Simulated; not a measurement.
# AlGaH (quartet): correlated methods under varied settings at a displaced geometry (v1)

What do other methods and options give for AlGaH (quartet) at this geometry, and how long do they take?

Program: an electronic-structure code, Gaussian basis. Level of theory: the settings change from run to run. These are calculated values, not measurements.

27 further runs of the same task are left out: 3 for a known fault of the program, 11 that didn't finish, 13 set aside as unsound or not needed. Runs told in other sessions of the task aren't counted.

## Step 1: The geometry

The geometry is a PBE0/def2-TZVP stationary point (not a proven minimum) with its atoms shifted at random (size 0.040 Å). No spin-orbit coupling is included. The filled d shell of Ga may be among the frozen orbitals whatever the setting's name suggests.

3 atoms, charge 0, spin multiplicity 4.

Atoms are counted from 1 here; the program's logs count them from 0.

Bond lengths: Al1–Ga2 2.320 Å, Ga2–H3 1.603 Å. Angles: Al1–Ga2–H3 176.9°.

## Step 2: HF (ROHF)/def2-mTZVP

Input file in.yaml:

```yaml
crystal:
  periodic: [false, false, false]
  atoms:
    - {symbol: Al, position_ang: [-0.015433, -0.009008, 2.080140]}
    - {symbol: Ga, position_ang: [-0.016266, -0.025151, -0.239413]}
    - {symbol: H, position_ang: [0.031698, 0.034159, -1.840727]}
basis:
  gaussian: {orbitals: def2-mTZVP}
magnetization: {spin_polarized: false, initial_magnetization: 3}
hamiltonian: {xc: hf, pseudopotentials: {relativity: scalar}}
output: {orbitals: {seedname: orbitals}}
```

Started as:

```
$ dft run in.yaml --threads 1 --pin off --events-out ev --progress --plain --max-ram 2393MiB
```

The log of the run:

```text
Functional definition: HF
  name "HF"
  cite "Fock, Z. Phys. 61, 126 (1930) doi:10.1007/BF01340294"
  parent pbe
  exchange = exact_x
  correlation = 0
557 factors; integrals over basis functions are off by at most 6.7e-4 eV
mean field evaluation 1: about -59351.0104 eV, gradient 7.2e0 eV
mean field evaluation 2: about -59351.0338 eV, gradient 7.2e0 eV
mean field evaluation 4: about -59351.8588 eV, gradient 2.0e0 eV
mean field evaluation 8: about -59351.9972 eV, gradient 6.3e-1 eV
mean field evaluation 16: about -59352.0307 eV, gradient 8.5e-5 eV
mean field evaluation 32: about -59352.0249 eV, gradient 2.2e-1 eV
mean field -59352.03065370 eV, -2181.1468962722 hartree, gradient 1.1e-5 eV, S^2 3.750000; 2 other end points of the search recorded, 0 dependent functions left out
reference -59352.03065370 eV, -2181.1468962722 hartree; 24, 21 occupied and 37, 40 virtual orbitals, 557 factors
Total energy: -59352.03065370 eV, -2181.1468962722 hartree
Relativity: scalar
```

It took 1.2 s on 1 thread of Arm Neoverse V1, shared host.

## Step 3: HF (ROHF)/cc-pVDZ

Changes to in.yaml since step 2:

```diff
@@ -7,5 +7,5 @@
 basis:
-  gaussian: {orbitals: def2-mTZVP}
+  gaussian: {orbitals: cc-pVDZ}
 magnetization: {spin_polarized: false, initial_magnetization: 3}
 hamiltonian: {xc: hf, pseudopotentials: {relativity: scalar}}
-output: {orbitals: {seedname: orbitals}}
+output: {forces: true, orbitals: {seedname: orbitals}}
```

Launched as before.

The log of the run, cut to the lines that bear on the results:

```text
Functional definition: HF
  name "HF"
  cite "Fock, Z. Phys. 61, 126 (1930) doi:10.1007/BF01340294"
  parent pbe
[...]
548 factors; integrals over basis functions are off by at most 9.5e-4 eV
[...]
mean field -59350.11104839 eV, -2181.0763520783 hartree, gradient 2.5e-5 eV, S^2 3.750000; 2 other end points of the search recorded, 0 dependent functions left out
[...]
reference -59350.11104839 eV, -2181.0763520783 hartree; 24, 21 occupied and 26, 29 virtual orbitals, 548 factors
Total energy: -59350.11104839 eV, -2181.0763520783 hartree
Relativity: scalar
Atom 0 at    -0.015433    -0.009008     2.080140 Å, force    -0.016045    -0.024807    -0.235650 eV/Å
Atom 1 at    -0.016266    -0.025151    -0.239413 Å, force     0.059657     0.083705    -0.448500 eV/Å
Atom 2 at     0.031698     0.034159    -1.840727 Å, force    -0.043612    -0.058898     0.684150 eV/Å
Dipole moment:    -0.002950    -0.004190     0.014363 e Å
```

Wall time 1.5 s (1 thread of Arm Neoverse V1, shared host).

## Step 4: MRCISD+Q(relaxed)(5,6)/cc-pVDZ

Changes to in.yaml since step 3:

```diff
@@ -9,3 +9,3 @@
 magnetization: {spin_polarized: false, initial_magnetization: 3}
-hamiltonian: {xc: hf, pseudopotentials: {relativity: scalar}}
-output: {forces: true, orbitals: {seedname: orbitals}}
+correlation: {method: fic_mrcisd_q_relaxed, electrons: outside_noble_gas, active_space: {window: {electrons: 5, orbitals: 6}, states: [{multiplicity: 4, weights: [1, 1, 0.5, 1]}]}}
+accuracy: high
```

Same command.

The log of the run, cut to the lines that bear on the results:

```text
Functional definition: HF
  name "HF"
  cite "Fock, Z. Phys. 61, 126 (1930) doi:10.1007/BF01340294"
  parent pbe
[...]
982 factors; integrals over basis functions are off by at most 4.4e-9 eV
[...]
mean field -58930.20868786 eV, -2165.6452249487 hartree, gradient 5.7e-8 eV, S^2 3.750000; 2 other end points of the search recorded, 0 dependent functions left out
reference -58930.20868786 eV, -2165.6452249487 hartree; 24, 21 occupied and 26, 29 virtual orbitals, 982 factors
state -58930.63482928 eV, -2165.6608853570 hartree
state -58928.31801129 eV, -2165.5757438664 hartree
state -58928.31781260 eV, -2165.5757365648 hartree
state -58928.20429469 eV, -2165.5715648583 hartree
contracted CI cycle   1: correlation 0.00000000 eV, 0.0000000000 hartree, residual 9.67e0 eV
contracted CI cycle   2: correlation -2.41012336 eV, -0.0885703997 hartree, residual 1.98e0 eV
[...]
contracted CI cycle  12: correlation -2.47125210 eV, -0.0908168397 hartree, residual 3.17e-4 eV
contracted CI cycle  13: correlation -2.47125211 eV, -0.0908168399 hartree, residual 2.63e-4 eV
contracted CI cycle  14: correlation -2.47125211 eV, -0.0908168400 hartree, residual 1.29e-4 eV
contracted CI cycle  15: correlation -2.47125211 eV, -0.0908168400 hartree, residual 6.07e-5 eV
contracted CI cycle  16: correlation -2.47125211 eV, -0.0908168400 hartree, residual 3.74e-5 eV
contracted CI cycle  17: correlation -2.47125211 eV, -0.0908168400 hartree, residual 2.38e-5 eV
contracted CI cycle  18: correlation -2.47125211 eV, -0.0908168400 hartree, residual 1.06e-5 eV
contracted CI cycle  19: correlation -2.47125211 eV, -0.0908168400 hartree, residual 3.84e-6 eV
contracted CI cycle  20: correlation -2.47125211 eV, -0.0908168400 hartree, residual 1.35e-6 eV
state -58928.20429469 eV, -2165.5715648583 hartree; corrected -58930.89205651 eV, -2165.6703382833 hartree
Total energy: -58931.65550026 eV, -2165.6983943238 hartree
```

Wall time 6 s (1 thread of Arm Neoverse V1, shared host).

From the report: 46 determinants; active occupations (of the averaged states) 1.97, 1.00, 0.64, 0.64, 0.37, 0.37.

## Step 5: CASSCF(3,9)/6-31G*

Input file in.yaml:

```yaml
crystal:
  periodic: [false, false, false]
  atoms:
    - {symbol: Al, position_ang: [-0.015433, -0.009008, 2.080140]}
    - {symbol: Ga, position_ang: [-0.016266, -0.025151, -0.239413]}
    - {symbol: H, position_ang: [0.031698, 0.034159, -1.840727]}
basis:
  gaussian: {orbitals: "6-31G*", fitting: {mean_field: def2-universal-jkfit}}
magnetization: {spin_polarized: false, initial_magnetization: 3}
correlation: {active_space: {window: {electrons: 3, orbitals: 9}}}
```

Same command.

The log of the run:

```text
Functional definition: HF
  name "HF"
  cite "Fock, Z. Phys. 61, 126 (1930) doi:10.1007/BF01340294"
  parent pbe
  exchange = exact_x
  correlation = 0
412 factors; integrals over basis functions are off by at most 8.5e-2 eV
mean field evaluation 1: about -58922.0169 eV, gradient 6.5e0 eV
mean field evaluation 2: about -58922.6932 eV, gradient 3.3e0 eV
mean field evaluation 4: about -58922.9337 eV, gradient 8.4e-1 eV
mean field evaluation 8: about -58922.9968 eV, gradient 6.8e-3 eV
mean field evaluation 16: about -58922.9830 eV, gradient 4.0e-1 eV
mean field -58922.99682326 eV, -2165.3801938129 hartree, gradient 1.0e-6 eV, S^2 3.750000; 2 other end points of the search recorded, 0 dependent functions left out
reference -58922.99682326 eV, -2165.3801938129 hartree; 24, 21 occupied and 32, 35 virtual orbitals, 412 factors
state -58923.39534660 eV, -2165.3948392758 hartree
Total energy: -58923.39534660 eV, -2165.3948392758 hartree
```

It took 13 s on 1 thread of Arm Neoverse V1, shared host.

From the report: 84 determinants; active occupations 0.99, 0.98, 0.98, 0.02, 0.02, 0.01, 0.00, 0.00, 0.00.

## Step 6: CCSDT(Q) on ROHF/cc-pVDZ

Input file in.yaml:

```yaml
crystal:
  periodic: [false, false, false]
  atoms:
    - {symbol: Al, position_ang: [-0.015433, -0.009008, 2.080140]}
    - {symbol: Ga, position_ang: [-0.016266, -0.025151, -0.239413]}
    - {symbol: H, position_ang: [0.031698, 0.034159, -1.840727]}
basis:
  gaussian: {orbitals: cc-pVDZ, point_charges: [{charge: 0.50, position_ang: [4.456, 0.250, 0.102]}]}
magnetization: {spin_polarized: false, initial_magnetization: 3}
correlation: {method: ccsdt_q, electrons: outside_noble_gas}
scf: {omitted_lower_state_checks: [cluster_reference]}
output: {forces: true}
```

Same command.

The log of the run, cut to the lines that bear on the results:

```text
Functional definition: HF
  name "HF"
  cite "Fock, Z. Phys. 61, 126 (1930) doi:10.1007/BF01340294"
  parent pbe
[...]
946 factors; integrals over basis functions are off by at most 1.3e-7 eV
[...]
mean field -58930.25679343 eV, -2165.6469927959 hartree, gradient 9.6e-7 eV, S^2 3.750000; 2 other end points of the search recorded, 0 dependent functions left out
19 core orbitals not correlated: weight in the atoms' cores, before any rotation towards them, 0.998 or more for the frozen orbitals, at most 0.001 for the correlated occupied ones
reference -58930.25679343 eV, -2165.6469927959 hartree; 5, 2 occupied and 26, 29 virtual orbitals, 946 factors
second order -2.29769711 eV of doubles, -0.02438086 eV of singles
cycle   1  -2.76689925 eV  change   -4.4e-1 eV  update   8.1e-2
[...]
cycle  17  -3.16617723 eV  change    2.2e-7 eV  update   3.4e-7
perturbative correction -0.00859791 eV, -0.0003159674 hartree
[...]
Total energy: -58933.43156857 eV, -2165.7636636305 hartree
Atom 0 at    -0.015433    -0.009008     2.080140 Å, force     0.023772    -0.009822     0.649153 eV/Å
Atom 1 at    -0.016266    -0.025151    -0.239413 Å, force     0.026921     0.045251    -0.937829 eV/Å
Atom 2 at     0.031698     0.034159    -1.840727 Å, force    -0.012821    -0.033375     0.277747 eV/Å
Dipole moment:    -0.166910    -0.010003     0.136184 e Å
Checks for a lower state left out: cluster_reference
```

Wall time 38 s (1 thread of Arm Neoverse V1, shared host); peak memory 0.48 GiB.

From the report: correlation -3.1748 eV; T1 0.042; largest double amplitude 0.09.

## Step 7: All runs side by side

| level | correlated | functions | energy (eV) | time |
| --- | --- | --- | --- | --- |
| HF (ROHF)/def2-mTZVP (relativity set) |  | 61 | -59352.0307 | 1.2 s |
| HF (ROHF)/cc-pVDZ (relativity set) |  | 50 | -59350.1110 | 1.5 s |
| MRCISD+Q(relaxed)(5,6)/cc-pVDZ (mean of several states) | outside noble gas | 50 | -58931.6555 | 6 s |
| CASSCF(3,9)/6-31G* |  | 56 | -58923.3953 | 13 s |
| CCSDT(Q) on ROHF/cc-pVDZ (beside a point charge) | outside noble gas | 50 | -58933.4316 | 38 s |

## Step 8: Summary of results

```
quantity                                                   value
    runs                                                       5
quickest            HF (ROHF)/def2-mTZVP (relativity set), 1.2 s
 slowest  CCSDT(Q) on ROHF/cc-pVDZ (beside a point charge), 38 s
```

Total energies in different bases, with other cores or another treatment of relativity can't be set against each other. «valence» and «outside noble gas» are the program's key words; the logs give how many orbitals each freezes, and for Ga to Kr the 3d shell needn't follow the word's plain sense. CCSDT(Q) on ROHF/cc-pVDZ (beside a point charge) took 31 times as long as HF (ROHF)/def2-mTZVP (relativity set); the jobs differ in more than the method.
